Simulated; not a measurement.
# C7H5NO: single points with varied inputs, part 2 of 2

Gaussian basis; the settings change from run to run. The steps go on from the part before.

## Step 6: PBEsol/def2-SVP

This run has D4 dispersion, the search for lower states set to off.

in.yaml

```yaml
crystal:
  periodic: [false, false, false]
  atoms:
    - {symbol: C, position_ang: [-0.123545, -1.818455, -0.519813]}
    - {symbol: C, position_ang: [1.181768, -1.470621, -0.156911]}
    - {symbol: C, position_ang: [1.506338, -0.187794, 0.258580]}
    - {symbol: C, position_ang: [0.459731, 0.709160, 0.287296]}
    - {symbol: O, position_ang: [0.476004, 2.023264, 0.647943]}
    - {symbol: C, position_ang: [-0.812818, 2.415606, 0.489693]}
    - {symbol: N, position_ang: [-1.635245, 1.524289, 0.078280]}
    - {symbol: C, position_ang: [-0.847319, 0.388453, -0.068583]}
    - {symbol: C, position_ang: [-1.158462, -0.899511, -0.482715]}
    - {symbol: H, position_ang: [-0.325522, -2.834495, -0.837574]}
    - {symbol: H, position_ang: [1.960126, -2.223093, -0.201467]}
    - {symbol: H, position_ang: [2.513286, 0.090724, 0.541300]}
    - {symbol: H, position_ang: [-1.024260, 3.447665, 0.726853]}
    - {symbol: H, position_ang: [-2.170080, -1.165170, -0.762890]}
basis:
  gaussian: {orbitals: def2-SVP}
hamiltonian: {xc: {name: PBEsol}, dispersion: d4}
scf: {lower_state_search: off}
output: {forces: true}
```

Started as:

```bash
$ dft run in.yaml --threads 2 --pin off --events-out ev --progress --plain --max-ram 31744MiB --backend cpu
```

The program printed (excerpt; [...] marks lines left out):

```text
Functional definition: PBEsol
  name "PBEsol"
  cite "Perdew et al., Phys. Rev. Lett. 100, 136406 (2008) doi:10.1103/PhysRevLett.100.136406"
  cite "Perdew, Burke & Ernzerhof, Phys. Rev. Lett. 77, 3865 (1996) doi:10.1103/PhysRevLett.77.3865"
  parent pbesol
[...]
1711 factors; their error is unknown
[...]
mean field -10813.32750668 eV, -397.3824563339 hartree, gradient 7.8e-6 eV, S^2 0.000000; 0 other end points of the search recorded, 0 dependent functions left out
[...]
reference -10813.32754071 eV, -397.3824575845 hartree; 31, 31 occupied and 120, 120 virtual orbitals, 1711 factors
Total energy: -10813.47429751 eV, -397.3878507975 hartree
Atom 0 at    -0.123545    -1.818455    -0.519813 Å, force     0.049114    -0.014523     0.006151 eV/Å
Atom 1 at     1.181768    -1.470621    -0.156911 Å, force    -0.038273    -0.030073    -0.016040 eV/Å
[...]
Atom 6 at    -1.635245     1.524289     0.078280 Å, force    -0.694309    -0.600940    -0.306089 eV/Å
Atom 7 at    -0.847319     0.388453    -0.068583 Å, force    -0.650323     0.349148    -0.038728 eV/Å
Atom 8 at    -1.158462    -0.899511    -0.482715 Å, force    -0.041056    -0.064392    -0.025975 eV/Å
Atom 9 at    -0.325522    -2.834495    -0.837574 Å, force    -0.129117    -0.650526    -0.203392 eV/Å
Atom 10 at     1.960126    -2.223093    -0.201467 Å, force     0.500788    -0.482428    -0.028250 eV/Å
Atom 11 at     2.513286     0.090724     0.541300 Å, force     0.636249     0.188092     0.181947 eV/Å
Atom 12 at    -1.024260     3.447665     0.726853 Å, force    -0.122439     0.746646     0.177835 eV/Å
Atom 13 at    -2.170080    -1.165170    -0.762890 Å, force    -0.644984    -0.142218    -0.171261 eV/Å
Dipole moment:     0.264400    -0.058357     0.038494 e Å
Checks for a lower state left out: stability, starts, cluster_reference, orbital_swaps, neighbouring_geometries, increment
```

Wall time 2.6 s (2 threads of AMD EPYC 7R13, shared host).

Largest force 0.968 eV/Å, dipole 1.31 D.

## Step 7: r2SCAN0/def2-SVP

Set apart from the defaults: unrestricted orbitals, D3(BJ) with three-body dispersion.

in.yaml, as its differences from that of step 6:

```diff
@@ -19,4 +19,4 @@
   gaussian: {orbitals: def2-SVP}
-hamiltonian: {xc: {name: PBEsol}, dispersion: d4}
-scf: {lower_state_search: off}
+magnetization: {spin_polarized: true, initial_magnetization: 0}
+hamiltonian: {xc: {name: r2SCAN0}, dispersion: d3bjatm}
 output: {forces: true}
```

The command is unchanged.

The program printed (excerpt; [...] marks lines left out):

```text
Functional definition: r2SCAN0
  name "r2SCAN0"
  cite "Bursch, Neugebauer, Ehlert & Grimme, J. Chem. Phys. 156, 134105 (2022) doi:10.1063/5.0086040"
  cite "Furness, Kaplan, Ning, Perdew & Sun, J. Phys. Chem. Lett. 11, 8208 (2020) doi:10.1021/acs.jpclett.0c02405"
  cite "Furness, Kaplan, Ning, Perdew & Sun, J. Phys. Chem. Lett. 11, 9248 (2020) doi:10.1021/acs.jpclett.0c03077"
  parent r2scan
[...]
1548 factors; integrals over basis functions are off by at most 1.4e-3 eV
[...]
mean field -10861.67160367 eV, -399.1590691293 hartree, gradient 8.1e-5 eV, S^2 0.000000; 1 other end points of the search recorded, 0 dependent functions left out
[...]
reference -10861.67161215 eV, -399.1590694412 hartree; 31, 31 occupied and 120, 120 virtual orbitals, 1548 factors
Total energy: -10861.80092989 eV, -399.1638217803 hartree
[...]
Atom 4 at     0.476004     2.023264     0.647943 Å, force    -0.326747    -0.221085    -0.127265 eV/Å
Atom 5 at    -0.812818     2.415606     0.489693 Å, force     0.136004    -0.197481    -0.025792 eV/Å
Atom 6 at    -1.635245     1.524289     0.078280 Å, force     0.211652    -0.063052     0.026400 eV/Å
Atom 7 at    -0.847319     0.388453    -0.068583 Å, force    -0.250398     0.280187     0.024738 eV/Å
Atom 8 at    -1.158462    -0.899511    -0.482715 Å, force    -0.045724    -0.051693    -0.023478 eV/Å
Atom 9 at    -0.325522    -2.834495    -0.837574 Å, force    -0.031685    -0.162892    -0.050784 eV/Å
Atom 10 at     1.960126    -2.223093    -0.201467 Å, force     0.125229    -0.123684    -0.007931 eV/Å
Atom 11 at     2.513286     0.090724     0.541300 Å, force     0.146792     0.058091     0.045987 eV/Å
Atom 12 at    -1.024260     3.447665     0.726853 Å, force    -0.027434     0.206648     0.050533 eV/Å
Atom 13 at    -2.170080    -1.165170    -0.762890 Å, force    -0.154254    -0.022456    -0.037827 eV/Å
Dipole moment:     0.262617    -0.065089     0.036298 e Å
```

Run time: 14 s. Hardware: 2 threads of AMD EPYC 7R13, shared host; peak memory 0.68 GiB.

Largest force 0.445 eV/Å, dipole 1.31 D, ⟨S²⟩ 0.000.

## Step 8: PBEsol/aug-cc-pVTZ

Options: unrestricted orbitals.

in.yaml, as its differences from that of step 7:

```diff
@@ -18,5 +18,5 @@
 basis:
-  gaussian: {orbitals: def2-SVP}
+  gaussian: {orbitals: aug-cc-pVTZ}
 magnetization: {spin_polarized: true, initial_magnetization: 0}
-hamiltonian: {xc: {name: r2SCAN0}, dispersion: d3bjatm}
+hamiltonian: {xc: {name: PBEsol}}
 output: {forces: true}
```

Started as:

```bash
$ dft run in.yaml --threads 2 --pin off --events-out ev --progress --plain --max-ram 31744MiB --backend cuda --devices 0, --max-vram 18GiB
```

The program printed (excerpt; [...] marks lines left out):

```text
Functional definition: PBEsol
  name "PBEsol"
  cite "Perdew et al., Phys. Rev. Lett. 100, 136406 (2008) doi:10.1103/PhysRevLett.100.136406"
  cite "Perdew, Burke & Ernzerhof, Phys. Rev. Lett. 77, 3865 (1996) doi:10.1103/PhysRevLett.77.3865"
  parent pbesol
[...]
2123 factors; their error is unknown
[...]
mean field -10824.89953607 eV, -397.8077205702 hartree, gradient 1.8e-5 eV, S^2 0.000000; 0 other end points of the search recorded, 0 dependent functions left out
[...]
reference -10824.89961567 eV, -397.8077234955 hartree; 31, 31 occupied and 498, 498 virtual orbitals, 2123 factors
Total energy: -10824.89961567 eV, -397.8077234955 hartree
Atom 0 at    -0.123545    -1.818455    -0.519813 Å, force     0.037520     0.035421     0.017346 eV/Å
Atom 1 at     1.181768    -1.470621    -0.156911 Å, force    -0.053507    -0.002207    -0.011591 eV/Å
[...]
Atom 4 at     0.476004     2.023264     0.647943 Å, force     0.541465     0.226291     0.172846 eV/Å
Atom 5 at    -0.812818     2.415606     0.489693 Å, force     0.019644     0.346810     0.098288 eV/Å
Atom 6 at    -1.635245     1.524289     0.078280 Å, force    -0.572297    -0.390132    -0.223687 eV/Å
Atom 7 at    -0.847319     0.388453    -0.068583 Å, force    -0.275736     0.027368    -0.049218 eV/Å
Atom 8 at    -1.158462    -0.899511    -0.482715 Å, force     0.004573    -0.005208    -0.000499 eV/Å
Atom 9 at    -0.325522    -2.834495    -0.837574 Å, force    -0.063461    -0.324201    -0.101175 eV/Å
Atom 10 at     1.960126    -2.223093    -0.201467 Å, force     0.249171    -0.238642    -0.013697 eV/Å
Atom 11 at     2.513286     0.090724     0.541300 Å, force     0.330845     0.085598     0.091298 eV/Å
Atom 12 at    -1.024260     3.447665     0.726853 Å, force    -0.055041     0.348488     0.083428 eV/Å
Atom 13 at    -2.170080    -1.165170    -0.762890 Å, force    -0.330302    -0.082749    -0.090406 eV/Å
Dipole moment:     0.279990    -0.055273     0.042537 e Å
```

It took 9 s on 1 × H100 (card shared with other runs) with 2 threads of AMD EPYC 7R13, shared host; peak host memory 1.2 GiB.

Largest force 0.728 eV/Å, dipole 1.39 D, ⟨S²⟩ 0.000.

## Step 9: wB97X/6-31++G**

in.yaml, as its differences from that of step 8:

```diff
@@ -18,5 +18,3 @@
 basis:
-  gaussian: {orbitals: aug-cc-pVTZ}
-magnetization: {spin_polarized: true, initial_magnetization: 0}
-hamiltonian: {xc: {name: PBEsol}}
-output: {forces: true}
+  gaussian: {orbitals: "6-31++G**"}
+hamiltonian: {xc: {name: wB97X}}
```

Started as:

```bash
$ dft run in.yaml --threads 2 --pin off --events-out ev --progress --plain --max-ram 31744MiB --backend cpu
```

The program printed (excerpt; [...] marks lines left out):

```text
Functional definition: wB97X
  name "wB97X"
  cite "Chai & Head-Gordon, J. Chem. Phys. 128, 084106 (2008) doi:10.1063/1.2834918"
  cite "Becke, J. Chem. Phys. 107, 8554 (1997) doi:10.1063/1.475007"
[...]
  # The coefficients of nought are those of the uniform gas.
[...]
      + exact_x_lr(omega)
[...]
      + integral(e_c_pw_opposite_spin*poly(b97_u_opposite, 1, cos1, cos2, cos3, cos4))
1982 factors; their error is unknown
481 factors; integrals over basis functions are off by at most 1.1e-5 eV
[...]
mean field -10874.71735016 eV, -399.6384914703 hartree, gradient 4.7e-5 eV, S^2 0.000000; 0 other end points of the search recorded, 0 dependent functions left out
reference -10874.71727331 eV, -399.6384886459 hartree; 31, 31 occupied and 170, 170 virtual orbitals, 1982 factors
Total energy: -10874.71727331 eV, -399.6384886459 hartree
```

Run time: 14 s. Hardware: 2 threads of AMD EPYC 7R13, shared host; peak memory 0.67 GiB.

## Step 10: PBE-QIDH/cc-pVTZ-DK

Options: a point charge of -1.00 e beside it.

in.yaml, as its differences from that of step 9:

```diff
@@ -18,3 +18,3 @@
 basis:
-  gaussian: {orbitals: "6-31++G**"}
-hamiltonian: {xc: {name: wB97X}}
+  gaussian: {orbitals: cc-pVTZ-DK, point_charges: [{charge: -1.00, position_ang: [6.740, -0.346, -0.258]}]}
+hamiltonian: {xc: {name: PBE-QIDH}}
```

Started as:

```bash
$ dft run in.yaml --threads 2 --pin off --events-out ev --progress --plain --max-ram 31744MiB --backend cuda --devices 0, --max-vram 18GiB
```

The program printed (excerpt; [...] marks lines left out):

```text
Functional definition: PBE-QIDH
  name "PBE-QIDH"
  cite "Brémond, Sancho-García, Pérez-Jiménez & Adamo, J. Chem. Phys. 141, 031101 (2014) doi:10.1063/1.4890314"
  cite "Perdew, Burke & Ernzerhof, Phys. Rev. Lett. 77, 3865 (1996) doi:10.1103/PhysRevLett.77.3865"
[...]
2006 factors; integrals over basis functions are off by at most 1.1e-3 eV
[...]
mean field -10856.11469024 eV, -398.9548563276 hartree, gradient 9.1e-6 eV, S^2 0.000000; 0 other end points of the search recorded, 0 dependent functions left out
9 core orbitals not correlated: weight in the atoms' cores, before any rotation towards them, 1.000 or more for the frozen orbitals, at most 0.000 for the correlated occupied ones
reference -10856.11470206 eV, -398.9548567618 hartree; 22, 22 occupied and 309, 309 virtual orbitals, 2006 factors
second order -46.57116027 eV of doubles, -0.00000000 eV of singles
Total energy: -10871.63842215 eV, -399.5253429527 hartree
Relativity: scalar
```

Run time: 3.8 s. Hardware: 1 × H100 (card shared with other runs) with 2 threads of AMD EPYC 7R13, shared host; peak host memory 1.6 GiB.

## Step 11: All runs side by side

```tsv
level	charge	multiplicity	geometry	functions	energy (eV)	time
B2PLYP/aug-cc-pVTZ	0	1	relaxed	529	-10872.387	5.5 s
B97/aug-cc-pVDZ	0	1	scaled	252	-10873.989	22 s
PBEsol/x2c-TZVPPall	0	1	shaken	349	-10829.837	2.1 s
HSE06/def2-SVP	1	2	relaxed	151	-10847.562	25 s
PBEsol/def2-SVP	0	1	relaxed	151	-10813.474	2.6 s
r2SCAN0/def2-SVP	0	1	relaxed	151	-10861.801	14 s
PBEsol/aug-cc-pVTZ	0	1	relaxed	529	-10824.900	9 s
wB97X/6-31++G**	0	1	relaxed	201	-10874.717	14 s
PBE-QIDH/cc-pVTZ-DK	0	1	relaxed, point charge	340	-10871.638	3.8 s
```

## Step 12: What came out

This closing draws on all 2 parts.

```
                                         quantity                       value
                                             runs                           9
                                         quickest  PBEsol/x2c-TZVPPall, 2.1 s
                                          slowest        HSE06/def2-SVP, 25 s
spread of total energies, same state and geometry                     61.2 eV
                  dipole, same state and geometry              1.31 to 1.39 D
```

What this shows: Run time spans a factor of 12, from PBEsol/x2c-TZVPPall to HSE06/def2-SVP. The jobs differ in tasks and options as well as level. The totals spread over 61 eV; they can't be compared across methods or bases. At the PBE0-D4/def2-TZVP geometry and in the same state, runs without warnings or point charges leave forces up to 0.97 eV/Å (PBEsol/def2-SVP), against 2.8 eV/Å where the atoms were moved. At that geometry and state the dipole changes by 6 % between the lowest and highest value.
